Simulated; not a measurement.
**TaSi (sextet): B2PLYP, RPA-PBE over vertical spin and charge gaps, def2-TZVPP**

Aim: run TaSi (sextet) with these functionals over vertical spin and charge gaps, and hold them against the top wave-function level at the same points.

Program: an electronic-structure code, Gaussian basis. Level of theory: def2-TZVPP, all electrons in the functionals, frozen cores in the correlation of double hybrids and RPA. These are calculated values, not measurements.

The runs, in order: B2PLYP, RPA-PBE, at charge 0, sextet; charge 0, quartet; charge 0, octet; charge 1, quintet; charge 1, septet.

10 further runs of the same task are left out: 7 for a known fault of the program, 3 set aside as unsound or not needed.

## Step 1: The system

The geometry is a PBE0/def2-TZVP stationary point (not a proven minimum). No spin-orbit coupling is included. Elements past krypton take def2 core potentials.

2 atoms, charge 0, spin multiplicity 6.

Atoms are counted from 1 here; the program's logs count them from 0.

Bond lengths: Ta1–Si2 2.443 Å.

No dispersion term is added.

The geometry shown and the zero of energy belong to the point charge 0, sextet. The yardstick, UCCSD(T), and other wave-function levels (R restricted, U unrestricted, valence and pair active spaces) come from earlier runs.

## Step 2: B2PLYP, charge 0, sextet

Contents of in.yaml:

```yaml
crystal:
  periodic: [false, false, false]
  atoms:
    - {symbol: Ta, position_ang: [0.000000, 0.000000, 0.000000]}
    - {symbol: Si, position_ang: [0.000000, 0.000000, 2.442600]}
basis:
  gaussian: {orbitals: def2-TZVPP}
magnetization: {spin_polarized: true, initial_magnetization: 5}
hamiltonian: {xc: {name: B2PLYP}}
correlation: {electrons: outside_noble_gas}
```

On the command line:

```console
$ dft run in.yaml --threads 2 --pin off --events-out ev --progress --plain --max-ram 24576MiB --backend cuda --devices 0, --max-vram 18GiB
```

The program printed:

```text
Functional definition: B2PLYP
  name "B2PLYP"
  cite "Grimme, J. Chem. Phys. 124, 034108 (2006) doi:10.1063/1.2148954"
  cite "Becke, Phys. Rev. A 38, 3098 (1988) doi:10.1103/PhysRevA.38.3098"
  cite "Lee, Yang & Parr, Phys. Rev. B 37, 785 (1988) doi:10.1103/PhysRevB.37.785"
  parameter a = 0.53
  parameter c = 0.27
  exchange = (1 - a)*b88_x + a*exact_x
  correlation = (1 - c)*lyp_c + c*(mp2_os + mp2_ss)
609 factors; integrals over basis functions are off by at most 6.3e-4 eV
mean field evaluation 1: about -9412.5778 eV, gradient 9.9e0 eV
mean field evaluation 2: about -9412.7100 eV, gradient 9.7e0 eV
mean field evaluation 4: about -9413.3200 eV, gradient 1.7e0 eV
mean field evaluation 8: about -9413.3781 eV, gradient 1.7e-1 eV
mean field evaluation 16: about -9413.3804 eV, gradient 7.1e-3 eV
mean field evaluation 32: about -9413.2946 eV, gradient 6.6e-1 eV
mean field evaluation 64: about -9412.8586 eV, gradient 2.4e0 eV
mean field -9413.38045512 eV, -345.9353511073 hartree, gradient 8.1e-6 eV, S^2 8.769014; 6 other end points of the search recorded, 0 dependent functions left out
9 core orbitals not correlated: weight in the atoms' cores, before any rotation towards them, 0.999 or more for the frozen orbitals, at most 0.000 for the correlated occupied ones
reference -9413.38056457 eV, -345.9353551293 hartree; 7, 2 occupied and 82, 87 virtual orbitals, 609 factors
second order -6.51261139 eV of doubles, -0.00000000 eV of singles
Total energy: -9415.13896964 eV, -345.9999753239 hartree
```

Run time: 13 s. Hardware: 1 × H100 (card shared with other runs) with 2 threads of AMD EPYC 7R13, shared host; peak host memory 0.79 GiB.

From the report: ⟨S²⟩ of the determinant 8.769 (pure sextet: 8.75).

## Step 3: B2PLYP, charge 0, quartet

Changes to in.yaml since step 2:

```diff
@@ -7,3 +7,3 @@
   gaussian: {orbitals: def2-TZVPP}
-magnetization: {spin_polarized: true, initial_magnetization: 5}
+magnetization: {spin_polarized: true, initial_magnetization: 3}
 hamiltonian: {xc: {name: B2PLYP}}
```

Launched as before.

The program printed:

```text
Functional definition: B2PLYP
  name "B2PLYP"
  cite "Grimme, J. Chem. Phys. 124, 034108 (2006) doi:10.1063/1.2148954"
  cite "Becke, Phys. Rev. A 38, 3098 (1988) doi:10.1103/PhysRevA.38.3098"
  cite "Lee, Yang & Parr, Phys. Rev. B 37, 785 (1988) doi:10.1103/PhysRevB.37.785"
  parameter a = 0.53
  parameter c = 0.27
  exchange = (1 - a)*b88_x + a*exact_x
  correlation = (1 - c)*lyp_c + c*(mp2_os + mp2_ss)
609 factors; integrals over basis functions are off by at most 6.3e-4 eV
mean field evaluation 1: about -9411.2636 eV, gradient 1.6e1 eV
mean field evaluation 2: about -9411.3980 eV, gradient 1.6e1 eV
mean field evaluation 4: about -9413.0069 eV, gradient 4.2e0 eV
mean field evaluation 8: about -9413.1550 eV, gradient 5.7e-1 eV
mean field evaluation 16: about -9413.3432 eV, gradient 1.2e-1 eV
mean field evaluation 32: about -9411.2636 eV, gradient 1.6e1 eV
mean field evaluation 64: about -9413.3412 eV, gradient 8.1e-2 eV
mean field evaluation 96: about -9413.3358 eV, gradient 2.0e-1 eV
mean field evaluation 128: about -9413.3387 eV, gradient 5.3e-1 eV
mean field -9413.36039717 eV, -345.9346139911 hartree, gradient 2.4e-6 eV, S^2 4.220041; 9 other end points of the search recorded, 0 dependent functions left out
9 core orbitals not correlated: weight in the atoms' cores, before any rotation towards them, 0.999 or more for the frozen orbitals, at most 0.000 for the correlated occupied ones
reference -9413.36050517 eV, -345.9346179600 hartree; 6, 3 occupied and 83, 86 virtual orbitals, 609 factors
second order -7.30586763 eV of doubles, -0.00000000 eV of singles
Total energy: -9415.33308943 eV, -346.0071090946 hartree
```

Run time: 40 s. Hardware: 1 × H100 (card shared with other runs) with 2 threads of AMD EPYC 7R13, shared host; peak host memory 0.78 GiB.

From the report: ⟨S²⟩ of the determinant 4.220 (pure quartet: 3.75).

From charge 0, sextet: -4.5 kcal/mol.

## Step 4: B2PLYP, charge 0, octet

Changes to in.yaml since step 3:

```diff
@@ -7,3 +7,3 @@
   gaussian: {orbitals: def2-TZVPP}
-magnetization: {spin_polarized: true, initial_magnetization: 3}
+magnetization: {spin_polarized: true, initial_magnetization: 7}
 hamiltonian: {xc: {name: B2PLYP}}
```

The command is unchanged.

The program printed:

```text
Functional definition: B2PLYP
  name "B2PLYP"
  cite "Grimme, J. Chem. Phys. 124, 034108 (2006) doi:10.1063/1.2148954"
  cite "Becke, Phys. Rev. A 38, 3098 (1988) doi:10.1103/PhysRevA.38.3098"
  cite "Lee, Yang & Parr, Phys. Rev. B 37, 785 (1988) doi:10.1103/PhysRevB.37.785"
  parameter a = 0.53
  parameter c = 0.27
  exchange = (1 - a)*b88_x + a*exact_x
  correlation = (1 - c)*lyp_c + c*(mp2_os + mp2_ss)
609 factors; integrals over basis functions are off by at most 6.3e-4 eV
mean field evaluation 1: about -9410.8370 eV, gradient 1.3e1 eV
mean field evaluation 2: about -9410.9995 eV, gradient 1.3e1 eV
mean field evaluation 4: about -9412.0998 eV, gradient 1.4e0 eV
mean field evaluation 8: about -9412.1589 eV, gradient 2.5e-1 eV
mean field evaluation 16: about -9412.1676 eV, gradient 1.0e-2 eV
mean field evaluation 32: about -9411.9550 eV, gradient 2.9e0 eV
mean field evaluation 64: about -9412.1676 eV, gradient 6.9e-6 eV
mean field -9412.16758608 eV, -345.8907789920 hartree, gradient 6.9e-6 eV, S^2 15.752926; 6 other end points of the search recorded, 0 dependent functions left out
9 core orbitals not correlated: weight in the atoms' cores, before any rotation towards them, 0.999 or more for the frozen orbitals, at most 0.001 for the correlated occupied ones
reference -9412.16769888 eV, -345.8907831376 hartree; 8, 1 occupied and 81, 88 virtual orbitals, 609 factors
second order -4.73367763 eV of doubles, -0.00000000 eV of singles
Total energy: -9413.44579184 eV, -345.9377521876 hartree
```

Run time: 12 s. Hardware: 1 × H100 (card shared with other runs) with 2 threads of AMD EPYC 7R13, shared host; peak host memory 0.79 GiB.

From the report: ⟨S²⟩ of the determinant 15.753 (pure octet: 15.75).

From charge 0, sextet: +39.0 kcal/mol.

## Step 5: B2PLYP, charge 1, quintet

Changes to in.yaml since step 4:

```diff
@@ -7,3 +7,4 @@
   gaussian: {orbitals: def2-TZVPP}
-magnetization: {spin_polarized: true, initial_magnetization: 7}
+total_charge: 1
+magnetization: {spin_polarized: true, initial_magnetization: 4}
 hamiltonian: {xc: {name: B2PLYP}}
```

Launched as before.

The program printed:

```text
Functional definition: B2PLYP
  name "B2PLYP"
  cite "Grimme, J. Chem. Phys. 124, 034108 (2006) doi:10.1063/1.2148954"
  cite "Becke, Phys. Rev. A 38, 3098 (1988) doi:10.1103/PhysRevA.38.3098"
  cite "Lee, Yang & Parr, Phys. Rev. B 37, 785 (1988) doi:10.1103/PhysRevB.37.785"
  parameter a = 0.53
  parameter c = 0.27
  exchange = (1 - a)*b88_x + a*exact_x
  correlation = (1 - c)*lyp_c + c*(mp2_os + mp2_ss)
609 factors; integrals over basis functions are off by at most 6.3e-4 eV
mean field evaluation 1: about -9405.2968 eV, gradient 1.7e1 eV
mean field evaluation 2: about -9405.4624 eV, gradient 1.7e1 eV
mean field evaluation 4: about -9406.7718 eV, gradient 5.4e0 eV
mean field evaluation 8: about -9406.9956 eV, gradient 3.9e-1 eV
mean field evaluation 16: about -9407.0039 eV, gradient 1.2e-2 eV
mean field evaluation 32: about -9407.0039 eV, gradient 7.2e-6 eV
mean field evaluation 64: about -9407.0035 eV, gradient 7.9e-2 eV
mean field -9407.00390821 eV, -345.7010173304 hartree, gradient 7.1e-6 eV, S^2 6.011822; 6 other end points of the search recorded, 0 dependent functions left out
9 core orbitals not correlated: weight in the atoms' cores, before any rotation towards them, 0.999 or more for the frozen orbitals, at most 0.000 for the correlated occupied ones
reference -9407.00402559 eV, -345.7010216441 hartree; 6, 2 occupied and 83, 87 virtual orbitals, 609 factors
second order -5.87425880 eV of doubles, -0.00000000 eV of singles
Total energy: -9408.59007547 eV, -345.7593079020 hartree
```

It took 15 s on 1 × H100 (card shared with other runs) with 2 threads of AMD EPYC 7R13, shared host; peak host memory 0.78 GiB.

From the report: ⟨S²⟩ of the determinant 6.012 (pure quintet: 6.00).

From charge 0, sextet: +151.0 kcal/mol.

## Step 6: B2PLYP, charge 1, septet

Changes to in.yaml since step 5:

```diff
@@ -8,3 +8,3 @@
 total_charge: 1
-magnetization: {spin_polarized: true, initial_magnetization: 4}
+magnetization: {spin_polarized: true, initial_magnetization: 6}
 hamiltonian: {xc: {name: B2PLYP}}
```

Same command.

The program printed:

```text
Functional definition: B2PLYP
  name "B2PLYP"
  cite "Grimme, J. Chem. Phys. 124, 034108 (2006) doi:10.1063/1.2148954"
  cite "Becke, Phys. Rev. A 38, 3098 (1988) doi:10.1103/PhysRevA.38.3098"
  cite "Lee, Yang & Parr, Phys. Rev. B 37, 785 (1988) doi:10.1103/PhysRevB.37.785"
  parameter a = 0.53
  parameter c = 0.27
  exchange = (1 - a)*b88_x + a*exact_x
  correlation = (1 - c)*lyp_c + c*(mp2_os + mp2_ss)
609 factors; integrals over basis functions are off by at most 6.3e-4 eV
mean field evaluation 1: about -9404.0574 eV, gradient 2.0e1 eV
mean field evaluation 2: about -9404.2382 eV, gradient 2.0e1 eV
mean field evaluation 4: about -9406.3721 eV, gradient 3.3e0 eV
mean field evaluation 8: about -9406.4708 eV, gradient 1.5e-1 eV
mean field evaluation 16: about -9406.4723 eV, gradient 5.4e-4 eV
mean field evaluation 32: about -9406.4722 eV, gradient 5.4e-2 eV
mean field evaluation 64: about -9405.7707 eV, gradient 4.1e0 eV
mean field -9406.47230535 eV, -345.6814812858 hartree, gradient 3.1e-6 eV, S^2 12.003568; 6 other end points of the search recorded, 0 dependent functions left out
9 core orbitals not correlated: weight in the atoms' cores, before any rotation towards them, 0.999 or more for the frozen orbitals, at most 0.001 for the correlated occupied ones
reference -9406.47242504 eV, -345.6814856844 hartree; 7, 1 occupied and 82, 88 virtual orbitals, 609 factors
second order -4.64081795 eV of doubles, -0.00000000 eV of singles
Total energy: -9407.72544589 eV, -345.7275333511 hartree
```

Wall time 22 s (1 × H100 (card shared with other runs) with 2 threads of AMD EPYC 7R13, shared host); peak host memory 0.78 GiB.

From the report: ⟨S²⟩ of the determinant 12.004 (pure septet: 12.00).

From charge 0, sextet: +171.0 kcal/mol.

(Continued in part 2 of 2.)
